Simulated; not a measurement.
# Rb2MnF4: a trial structure relaxed, part 2 of 3

Where does Rb2MnF4 go from the start given, structure listed in a database for this formula (I4/mmm, No. 139)?

DFT PBE, scalar-relativistic, plane waves, PAW. Earlier steps stand in the parts before.

## (3) Relaxing cell and atoms

input.yaml reads:

```yaml
crystal:
  lattice:
    - [-2.11349215, 2.11349215, 6.89967366]
    - [2.11349215, -2.11349215, 6.89967366]
    - [2.11349215, 2.11349215, -6.89967366]
  atoms:
    - { symbol: Rb, position: [0.35368921, 0.35368921, 0.0] }
    - { symbol: Rb, position: [0.64631079, 0.64631079, 0.0] }
    - { symbol: Mn, position: [0.0, 0.0, 0.0], spin: 4.58 }
    - { symbol: F, position: [0.15274669, 0.15274669, 0.0] }
    - { symbol: F, position: [0.84725331, 0.84725331, 0.0] }
    - { symbol: F, position: [0.5, 0.0, 0.5] }
    - { symbol: F, position: [0.0, 0.5, 0.5] }
basis:
  ecutwfc: 420
kpoints:
  mp_grid: { grid: [10, 10, 10] }
hamiltonian:
  xc: pbe
scf:
  occupations: { method: gaussian, width: 0.02 }
output:
  forces: true
  stress: true
  eigenvalues: true
  populations: true
  write_density: true
  write_potential: true
  elf: true
  volumetric_format: npy
magnetization:
  spin_polarized: true
relax:
  adjacent_minimum: "off"
  f_tol: 0.01
  max_steps: 80
  cell: { stress_tol: 0.05 }
```

Started as:

```bash
$ dft run input.yaml --threads 1 --pin off --max-ram 2560MiB --backend cpu --events-out ev --progress --plain --runs-dir out
```

Log:

```text
Warning: RAYON_NUM_THREADS=1 ignored (pool sized by the plan → 1); use --threads N
basis.fft_grid_basis auto: the FFT boxes are laid along the combinations [[1, -1, 0], [0, 1, 0], [1, 0, 1]] of the cell's own vectors, 5.978, 7.519 and 4.227 Å long. The dense box has 40×54×30 points. Along the cell's own vectors, as sized, it would have 54×54×54, 2.43 times as many. Of the 16 symmetry operations that the crystal satisfies within crystal.symmetry.tolerance (time reversal apart; of a slab, those that keep its plane) the dense box along the cell's own vectors carries 16, and the one as laid loses 14 of those. basis.fft_grid_basis: typed keeps the cell's own vectors: state it where this run's energies or levels are differenced outside the engine with another run's, or held beside a run that keeps those vectors. Those combinations have planes normal to reciprocal vector 3, as the cell's own vectors have. Each planar average written beside output.write_density, output.write_potential has a row for each plane of the box: 30. The volumetric files lie along those combinations, not along the cell's own vectors: a cube or XSF file states them, and fields.json those of NumPy files.
Engine: dft, x86_64-unknown-linux-gnu
Pseudopotentials: kind: paw
Pseudopotential: Rb, paw, valence charge 9, recommended cutoff 420 eV (normal), Rb.paw
Pseudopotential: Mn, paw, valence charge 15, recommended cutoff 420 eV (normal), Mn.paw
Pseudopotential: F, paw, valence charge 7, recommended cutoff 420 eV (normal), F.paw
Functional definition: PBE
  parameter kappa = 0.804
  parameter beta = 0.06672455060314922
  exchange = pbe_x(kappa = kappa, mu = beta*pi^2/3)
  correlation = pbe_c(beta = beta)
Crystal: 7 atoms, lattice volume = 123.279 Å³
Basis set: ecut = 420 eV, 2371 PW (Γ), FFT grids on a1−a2, a2, a1+a3, exchange–correlation on 80×108×60 points (8 copies of the dense FFT grid, shifted against one another)
Bands: 40, of which v1, the nominal top of the filled ones, is band 31 counted from 1 (30 counted from 0)
Symmetry: 16 space group operations
Space group: I4/mmm (ITA 139), of the structure as read, at distance tolerance 5.0e-5 Å
Magnetic group: BNS 139.531 (UNI 1191), of the structure as read, at distance tolerance 5.0e-5 Å
k-points: 102 of 1000
Non-local potential: Rb, projectors of the file, l = 0: 3, l = 1: 2, l = 2: 2
Non-local potential: Mn, projectors of the file, l = 0: 3, l = 1: 2, l = 2: 3, l = 3: 1
Non-local potential: F, projectors of the file, l = 0: 2, l = 1: 2, l = 2: 1
PAW form: soft (Blöchl's): semilocal exchange-correlation on the pseudo side does not see the compensation charge
PAW one-centre angular grid: Rb, 110 points (default); XC on 64 Gauss nodes
PAW one-centre angular grid: Mn, 590 points (default); XC on 64 Gauss nodes
PAW one-centre angular grid: F, 110 points (default); XC on 64 Gauss nodes
Initial density: superposition of atomic densities (chi_scale 0.1, normalization cell, long waves kept (reshape's long-wave potential 0.15 eV rms))
Starting moments: Σ|m| = 4.58 μB on 1 of 7 sites
Initial wavefunctions: pseudopotential atomic-orbital guess
Functional: x = pbe(κ = 0.804, μ = 0.2195149727645171), c = pbe(β = 0.06672455060314922)
SCF iter   1: F=—  HF=-13684.945991 eV  |F-HF|=—  |Δ(HF+E_count)|=         —  Δρ=1.23e-1 (↑1.14e-1 ↓1.23e-1)  dr2=5.97e1  dr2_m=2.86e-1  M=4.820 μB ∫|m|=4.820 μB  β_m=0.30  ethr=3.10e-3  ⟨swp⟩=8.1  Hψ=36212  notcnv=0
Mixer restart at iter 1: flushing history
preconditioner: auto → Resta (q_TF=auto, 2.426 Å⁻¹)  ε∞=4.5  [insulator: Δε(μ)=0.150 eV  Ē_g=12.461 eV  σ=0.020 eV  W_gap=1.00  n_scr=32 (ndim 8)  ℏωp=23.4 eV  f_vac=0.030  D(μ)=0.00/eV (n_scr^D=0)  ε∞_Penn≈4.5]
spin=Collinear: Resta preconditioning applied to the charge; magnetization (m = ρ↑ − ρ↓) channel mixes plain (no charge-response kernel on spin).
SCF iter   2: F=—  HF=-13675.224866 eV  |F-HF|=—  |Δ(HF+E_count)|=    9.72e0  Δρ=3.68e-2 (↑3.68e-2 ↓2.06e-2)  dr2=4.35e0  dr2_m=2.99e-1  M=5.000 μB ∫|m|=5.001 μB  β_m=0.33  ethr=3.10e-3  ⟨swp⟩=4.0  Hψ=21457  notcnv=0  defer=870
SCF iter   3: F=—  HF=-13674.341417 eV  |F-HF|=—  |Δ(HF+E_count)|=   8.83e-1  Δρ=1.87e-2 (↑1.87e-2 ↓1.23e-2)  dr2=1.31e0  dr2_m=8.46e-2  M=5.000 μB ∫|m|=5.004 μB  β_m=0.58  ethr=3.10e-3  ⟨swp⟩=4.0  Hψ=17651  notcnv=0  defer=756
SCF iter   4: F=—  HF=-13673.967235 eV  |F-HF|=—  |Δ(HF+E_count)|=   3.74e-1  Δρ=5.71e-3 (↑5.15e-3 ↓5.71e-3)  dr2=1.08e-1  dr2_m=9.16e-4  M=5.000 μB ∫|m|=5.011 μB  β_m=0.72  ethr=2.14e-3  ⟨swp⟩=3.1  Hψ=17122  notcnv=0  defer=714
SCF iter   5: F=—  HF=-13673.991195 eV  |F-HF|=—  |Δ(HF+E_count)|=         —  Δρ=3.27e-3 (↑2.85e-3 ↓3.27e-3)  dr2=3.21e-2  dr2_m=1.05e-3  M=5.000 μB ∫|m|=5.011 μB  β_m=0.72  ethr=1.77e-4  ⟨swp⟩=3.2  Hψ=15017  notcnv=0  defer=699
Mixer restart at iter 5: flushing history
SCF iter   6: F=—  HF=-13673.991091 eV  |F-HF|=—  |Δ(HF+E_count)|=   1.04e-4  Δρ=2.06e-3 (↑2.05e-3 ↓2.06e-3)  dr2=1.22e-2  dr2_m=1.39e-4  M=5.000 μB ∫|m|=5.011 μB  β_m=0.64  ethr=5.27e-5  ⟨swp⟩=2.9  Hψ=14607  notcnv=0  defer=699
SCF iter   7: F=—  HF=-13673.989277 eV  |F-HF|=—  |Δ(HF+E_count)|=   1.81e-3  Δρ=6.55e-4 (↑5.97e-4 ↓6.55e-4)  dr2=2.00e-3  dr2_m=5.24e-5  M=5.000 μB ∫|m|=5.011 μB  β_m=0.77  ethr=1.99e-5  ⟨swp⟩=2.1  Hψ=15652  notcnv=0  defer=701
SCF iter   8: F=—  HF=-13673.989963 eV  |F-HF|=—  |Δ(HF+E_count)|=   6.86e-4  Δρ=1.97e-4 (↑1.97e-4 ↓1.52e-4)  dr2=1.56e-4  dr2_m=3.31e-6  M=5.000 μB ∫|m|=5.011 μB  β_m=0.88  ethr=3.27e-6  ⟨swp⟩=2.4  Hψ=13653  notcnv=0  defer=701
SCF iter   9: F=—  HF=-13673.990077 eV  |F-HF|=—  |Δ(HF+E_count)|=   1.14e-4  Δρ=1.45e-4 (↑1.45e-4 ↓4.65e-5)  dr2=2.45e-5  dr2_m=3.33e-6  M=5.000 μB ∫|m|=5.011 μB  β_m=0.71  ethr=2.56e-7  ⟨swp⟩=2.0  Hψ=15448  notcnv=0  defer=701
SCF iter  10: F=—  HF=-13673.989958 eV  |F-HF|=—  |Δ(HF+E_count)|=   1.19e-4  Δρ=2.59e-5 (↑2.59e-5 ↓1.17e-5)  dr2=7.98e-7  dr2_m=9.57e-8  M=5.000 μB ∫|m|=5.011 μB  β_m=0.85  ethr=4.02e-8  ⟨swp⟩=2.0  Hψ=14897  notcnv=0  defer=701
SCF iter  11: F=—  HF=-13673.989959 eV  |F-HF|=—  |Δ(HF+E_count)|=   6.76e-7  Δρ=9.40e-6 (↑9.40e-6 ↓8.78e-6)  dr2=2.28e-7  dr2_m=3.47e-9  M=5.000 μB ∫|m|=5.011 μB  β_m=0.75  ethr=1.31e-9  ⟨swp⟩=2.0  Hψ=14126  notcnv=0  defer=701
SCF iter  12: F=-13673.989959 eV  HF=-13673.989959 eV  |F-HF|=5.16e-9  |Δ(HF+E_count)|=   2.56e-9  Δρ=2.91e-6 (↑2.74e-6 ↓2.91e-6)  dr2=3.01e-8  dr2_m=3.27e-10  M=5.000 μB ∫|m|=5.011 μB  ethr=1.64e-10  ⟨swp⟩=15.3  Hψ=66134  notcnv=0
SCF 1 converged in 12 iterations: F = -13673.989959 eV  dr2 = 3.01e-8
relax step   1: F+E_penalty+E_count = -13673.98995900 eV  Δ(F+E_penalty+E_count) = +0.000e0 eV  max|allowed force component| = 1.012e-1 eV/Å  Δτ_max = 0.0000 Å  P = +2.620 GPa  Ω = 123.279 Å³  (12 SCF iters, dr2 threshold 1.00e-7 eV, accepted)
[... from here on, the SCF cycles and remarks between the steps are left out ...]
relax step   2: F+E_penalty+E_count = -13673.98972450 eV  Δ(F+E_penalty+E_count) = +2.345e-4 eV  max|allowed force component| = 2.676e-1 eV/Å  Δτ_max = 0.0696 Å  P = -0.194 GPa  Ω = 130.250 Å³  energy of the carried Pulay correction = -1.624e-2 eV  (10 SCF iters, dr2 threshold 7.00e-7 eV, accepted)
relax step   3: F+E_penalty+E_count = -13674.02099325 eV  Δ(F+E_penalty+E_count) = -3.127e-2 eV  max|allowed force component| = 4.605e-2 eV/Å  Δτ_max = 0.0694 Å  P = -0.114 GPa  Ω = 129.442 Å³  energy of the carried Pulay correction = -1.441e-2 eV  (8 SCF iters, dr2 threshold 7.00e-7 eV, accepted)
relax step   4: F+E_penalty+E_count = -13674.02204059 eV  Δ(F+E_penalty+E_count) = -1.047e-3 eV  max|allowed force component| = 2.164e-2 eV/Å  Δτ_max = 0.0025 Å  P = +0.003 GPa  Ω = 129.202 Å³  energy of the carried Pulay correction = -1.386e-2 eV  (5 SCF iters, dr2 threshold 3.55e-7 eV, accepted)
relax step   5: F+E_penalty+E_count = -13674.02246423 eV  Δ(F+E_penalty+E_count) = -4.236e-4 eV  max|allowed force component| = 4.006e-3 eV/Å  Δτ_max = 0.0013 Å  P = +0.049 GPa  Ω = 129.154 Å³  energy of the carried Pulay correction = -1.375e-2 eV  (5 SCF iters, dr2 threshold 7.95e-8 eV, accepted)
relax step   6: F+E_penalty+E_count = -13674.02215902 eV  Δ(F+E_penalty+E_count) = +3.052e-4 eV  max|allowed force component| = 5.286e-4 eV/Å  Δτ_max = 0.0024 Å  P = -0.003 GPa  Ω = 129.328 Å³  energy of the carried Pulay correction = -1.415e-2 eV  (7 SCF iters, dr2 threshold 1.65e-8 eV, accepted)
relax step   7: F+E_penalty+E_count = -13674.04175630 eV  Δ(F+E_penalty+E_count) = -1.960e-2 eV  max|allowed force component| = 4.959e-4 eV/Å  Δτ_max = 0.0000 Å  P = +0.300 GPa  Ω = 129.328 Å³  stress off target by 3.12e-1 GPa  SCF on the basis re-selected at this cell (its energy is not comparable with the rows above)  (9 SCF iters)
relax step   8: F+E_penalty+E_count = -13674.04065176 eV  Δ(F+E_penalty+E_count) = +1.105e-3 eV  max|allowed force component| = 3.536e-3 eV/Å  Δτ_max = 0.0035 Å  P = +0.034 GPa  Ω = 130.172 Å³  energy of the carried Pulay correction = -2.005e-3 eV  (6 SCF iters, dr2 threshold 2.43e-7 eV, accepted)
relax step   9: F+E_penalty+E_count = -13674.04270416 eV  Δ(F+E_penalty+E_count) = -2.052e-3 eV  max|allowed force component| = 3.415e-3 eV/Å  Δτ_max = 0.0000 Å  P = +0.047 GPa  Ω = 130.172 Å³  stress off target by 4.99e-2 GPa  SCF on the basis re-selected at this cell (its energy is not comparable with the rows above)  (7 SCF iters)
basis re-selected at this cell: Δ(F+E_penalty+E_count) = -2.052e-3 eV, ΔP = +0.013 GPa vs the last step (what re-selecting the basis moved, of the pressure what is left beyond the Pulay correction that the steps carried, after the strain that the cell walked since its last selection, with what the two solves' SCF thresholds leave and, on support functions, any second-order correction that the steps lacked; it is no measure of the basis error at this ecutwfc). This SCF's stress stands 4.99e-2 GPa from its target on what of the cell is left free (relax.cell.stress_tol is 5.00e-2 GPa) and its largest allowed force component is 3.42e-3 eV/Å (relax.f_tol is 1.00e-2 eV/Å): within both
SCF converged after 7 iterations
Magnetization: 5.0000 μB (33.0000 up, 28.0000 down)
Absolute magnetization: 5.0113 μB (∫|ρ↑−ρ↓|, with the PAW one-centre terms)
Spin contamination: 0.0039 ħ² per cell (⟨S²⟩ above its minimum at these occupations)
Per-site moments (μB) at R_I (Å): [(0.0012370315615340896, 1.169681256911682), (0.0012370315615344433, 1.1696812569116828), (4.181009694780755, 0.8752496861922426), (0.042121274641644245, 0.8752496861922426), (0.04212127464164534, 0.8752496861922426), (0.07074314516256612, 0.8890693566074164), (0.07074314516256625, 0.8890693566074164)]
Free energy (F): -13674.042704 eV
Harris-Foulkes:  -13674.042704 eV  (|F-HF|=1.09e-11)
Internal energy: -13674.042704 eV  (E = F + TS)
E sigma→0 (E₀):  -13674.042704 eV
Fermi energy:    7.038970 eV
--- Per-component energies (eV) ---
  E_band       = -619.269478
  E_kinetic    = 1511.048433
  E_local      = -7114.305668  (includes V_loc(G=0)·N_el)
  E_nonlocal   = 896.445344
  E_hartree    = 2782.466001
  E_xc         = -693.072919
  E_vxc        = -826.817937  (∫ρ·V_xc dr)
  E_paw        = -7347.077891  (= ΣΔE_a)
  E_vpaw       = -650.579637  (= ΣTr[D̂ρ^β])
  E_aug_tail   = 0.008188  (compensation charges beyond the density's cutoff)
  E_ewald      = -3709.554193
  E_smearing   = -0.000000  (= −TS)
  E_closure    = -0.000000  (closes the sum)
  Σ components = -13674.042704   (vs F -13674.042704, Δ=0.00e0)
--- Forces (eV/Å), atoms counted from 1 ---
  atom   1  Rb     0.00000000     0.00000000     0.00195288
  atom   2  Rb     0.00000000     0.00000000    -0.00195288
  atom   3  Mn     0.00000000     0.00000000     0.00000000
  atom   4  F      0.00000000     0.00000000    -0.00341521
  atom   5  F      0.00000000     0.00000000     0.00341521
  atom   6  F      0.00000000     0.00000000    -0.00000000
  atom   7  F      0.00000000    -0.00000000    -0.00000000
  max |Σ_I F_I| component: 2.17e-18 eV/Å
--- Stress (GPa, compression-positive) ---
        0.049898       0.000000       0.000000
        0.000000       0.049898      -0.000000
        0.000000       0.000000       0.042162
  P = ⅓ Tr σ = 0.0473 GPa (0.473 kbar)
--- Band table (eV; the first three rows and the last of 204) ---
  k-point 0 ↑: bands = ["-74.9687", "-43.7648", "-43.7648", "-43.6993", "-20.7413", "-20.6711", "-17.6795", "-17.4399", "-16.7966", "-16.7807", "-4.9977", "-4.7970", "-4.7970", "-4.7378", "-4.7378", "-4.6720", "0.0195", "0.0195", "0.5662", "0.5682", "1.2524", "1.3894", "1.3894", "1.6386", "1.6386", "1.7899", "1.9580", "1.9580", "3.8171", "4.2129", "4.2129", "4.3585", "5.1237", "7.8519", "10.9137", "11.2357", "11.3077", "11.9449", "12.8681", "13.0838"]
[... 3 lines left out ...]
--- Relaxed structure (7 steps of the walk, 7 accepted, 2 SCFs on fresh bases) ---
  F+E_penalty+E_count = -13674.04270416 eV   max|allowed force component| = 3.415e-3 eV/Å   (the final SCF, on the basis selected at the relaxed cell)
  cell:  # Å, volume = 130.1717 Å³
    - [-2.155319652381616, 2.155319652381616, 7.005402344307905]
    - [2.155319652381616, -2.155319652381616, 7.005402344307905]
    - [2.155319652381616, 2.155319652381616, -7.005402344307905]
  atoms:
    - { symbol: Rb, position: [0.35382752504905346, 0.35382752504905346, 3.387234440271621e-35] }
    - { symbol: Rb, position: [0.6461724749509465, 0.6461724749509465, 3.935537960483231e-35] }
    - { symbol: Mn, position: [2.06524467230416e-19, 2.06524467230416e-19, 6.681911775230489e-52] }
    - { symbol: F, position: [0.1514415101936395, 0.1514415101936395, -7.312922581723097e-36] }
    - { symbol: F, position: [0.8485584898063605, 0.8485584898063605, -9.338980876050017e-36] }
    - { symbol: F, position: [0.49999999999999994, 2.065244672304159e-19, 0.49999999999999994] }
    - { symbol: F, position: [2.0652446723041594e-19, 0.49999999999999994, 0.49999999999999994] }
--- Löwdin populations: 7 sites ---
  site symbol       q [e]    m [muB]
     0     Rb      8.1444     0.0022
     1     Rb      8.1444     0.0022
     2     Mn     13.6370     4.7152
     3      F      7.7241     0.0501
     4      F      7.7241     0.0501
     5      F      7.6901     0.0803
     6      F      7.6901     0.0803
  spilling = 0.004029 (of n_electrons = 61.000000)
```

Run time: 9.9 min. Hardware: 1 thread of Intel Xeon Platinum 8259CL at 2.50GHz (Skylake/Cascade Lake), shared host; peak memory 0.98 GiB.

Step by step:

```
step  E - E(step 1) (eV/cell)  largest force component (eV/Å)  pressure (GPa)  volume (Å³)
   1                   0.0000                          0.1012            2.62       123.28
   2                   0.0002                          0.2676           -0.19       130.25
   3                  -0.0310                          0.0460           -0.11       129.44
   4                  -0.0321                          0.0216            0.00       129.20
   5                  -0.0325                          0.0040            0.05       129.15
   6                  -0.0322                          0.0005            0.00       129.33
   7                  -0.0518                          0.0005            0.30       129.33
   8                  -0.0507                          0.0035            0.03       130.17
   9                  -0.0527                          0.0034            0.05       130.17
```

Step 1 is the start. Steps 7, 9 each repeat the geometry before them on a plane-wave basis chosen anew, so the energy can jump there without any move.

Lengths and angles in the start's conventional setting:

|  | before | after | change |
| --- | --- | --- | --- |
| a (Å) | 4.227 | 4.311 | +2.0 % |
| b (Å) | 4.227 | 4.311 | +2.0 % |
| c (Å) | 13.799 | 14.011 | +1.5 % |
| volume (Å³/atom) | 17.61 | 18.60 | +5.6 % |
| shortest distance (Å) | 2.108 | 2.122 | +0.7 % |
| space group (0.01 Å) | I4/mmm | I4/mmm | same |

The run keeps the 16 symmetry operations of the start, so it could not have lowered the symmetry.

Per atom:

| atom | moment in the atom's sphere (μB) | Löwdin electrons |
| --- | --- | --- |
| Rb1 | 0.00 | 8.14 |
| Rb2 | 0.00 | 8.14 |
| Mn3 | 4.18 | 13.64 |
| F4 | 0.04 | 7.72 |
| F5 | 0.04 | 7.72 |
| F6 | 0.07 | 7.69 |
| F7 | 0.07 | 7.69 |

The Löwdin counts miss 0.25 of the 61 electrons, which the atomic orbitals do not span, so they are no charges.

Axes a, b and c in the maps are those of this run's conventional cell (a, b, c = 4.311, 4.311, 14.011 Å).

Density in a lattice plane of the grid's cell (edges 4.31 and 14.01 Å, at 0.000 of the third edge), which holds Rb and Mn and F.

Ten even steps from '0' (0.00 e/Å³) to '9' (28.78 e/Å³):
```
00000000
00000000
41000001
00000000
00000000
00000000
00000000
00000000
00000000
00014100
00000000
00000000
00000000
00000000
00000000
00000000
41000001
00000000
00000000
92014102
```
Columns run along the first of these edges and rows up along the second, over one cell in 8 and 20 even steps from the bottom left corner. Atoms in the plane (fractional): Rb at (0.00, 0.35), Rb at (0.00, 0.65), Mn at (0.00, 0.00), F at (0.00, 0.15), F at (0.00, 0.85), F at (0.50, 0.50), F at (0.50, 0.00).

ELF in the same plane.

Ten even steps from '0' (0.00) to '9' (0.90):
```
42068602
75100015
48500058
87300037
00000000
99600069
08800088
99400049
41078701
00484840
41078701
99400049
08800088
99600069
00000000
87300037
48500058
75100015
42068602
96184816
```
Columns run along the first of these edges and rows up along the second, over one cell in 8 and 20 even steps from the bottom left corner. Atoms in the plane (fractional): Rb at (0.00, 0.35), Rb at (0.00, 0.65), Mn at (0.00, 0.00), F at (0.00, 0.15), F at (0.00, 0.85), F at (0.50, 0.50), F at (0.50, 0.00).

Both are smooth fields of the valence electrons: close to the nuclei they are not physical.

Spin density (up less down) in a lattice plane of the grid's cell (edges 4.31 and 14.01 Å, at 0.000 of the third edge), which holds Rb and Mn and F.

Values in e/Å³, 12 rows by 6 columns:
```
0.03 0.02 0.00 0.00 0.00 0.02
0.06 0.01 0.00 0.00 0.00 0.00
0.00 0.00 0.00 0.00 0.00 0.00
0.00 0.00 0.00 0.00 0.00 0.00
0.00 0.00 0.00 0.00 0.00 0.00
0.00 0.00 0.01 0.20 0.01 0.00
0.00 0.00 0.00 0.00 0.00 0.00
0.00 0.00 0.00 0.00 0.00 0.00
0.00 0.00 0.00 0.00 0.00 0.00
0.06 0.00 0.00 0.00 0.00 0.01
0.03 0.02 0.00 0.00 0.00 0.02
9.65 0.76 0.01 0.20 0.01 0.76
```
Columns run along the first of these edges and rows up along the second, over one cell in 6 and 12 even steps from the bottom left corner. Atoms in the plane (fractional): Rb at (0.00, 0.35), Rb at (0.00, 0.65), Mn at (0.00, 0.00), F at (0.00, 0.15), F at (0.00, 0.85), F at (0.50, 0.50), F at (0.50, 0.00).

Maxima of ELF outside the ion cores: 0.83 in the shell around F, 0.6 Å from F.

(Continued in part 3 of 3.)
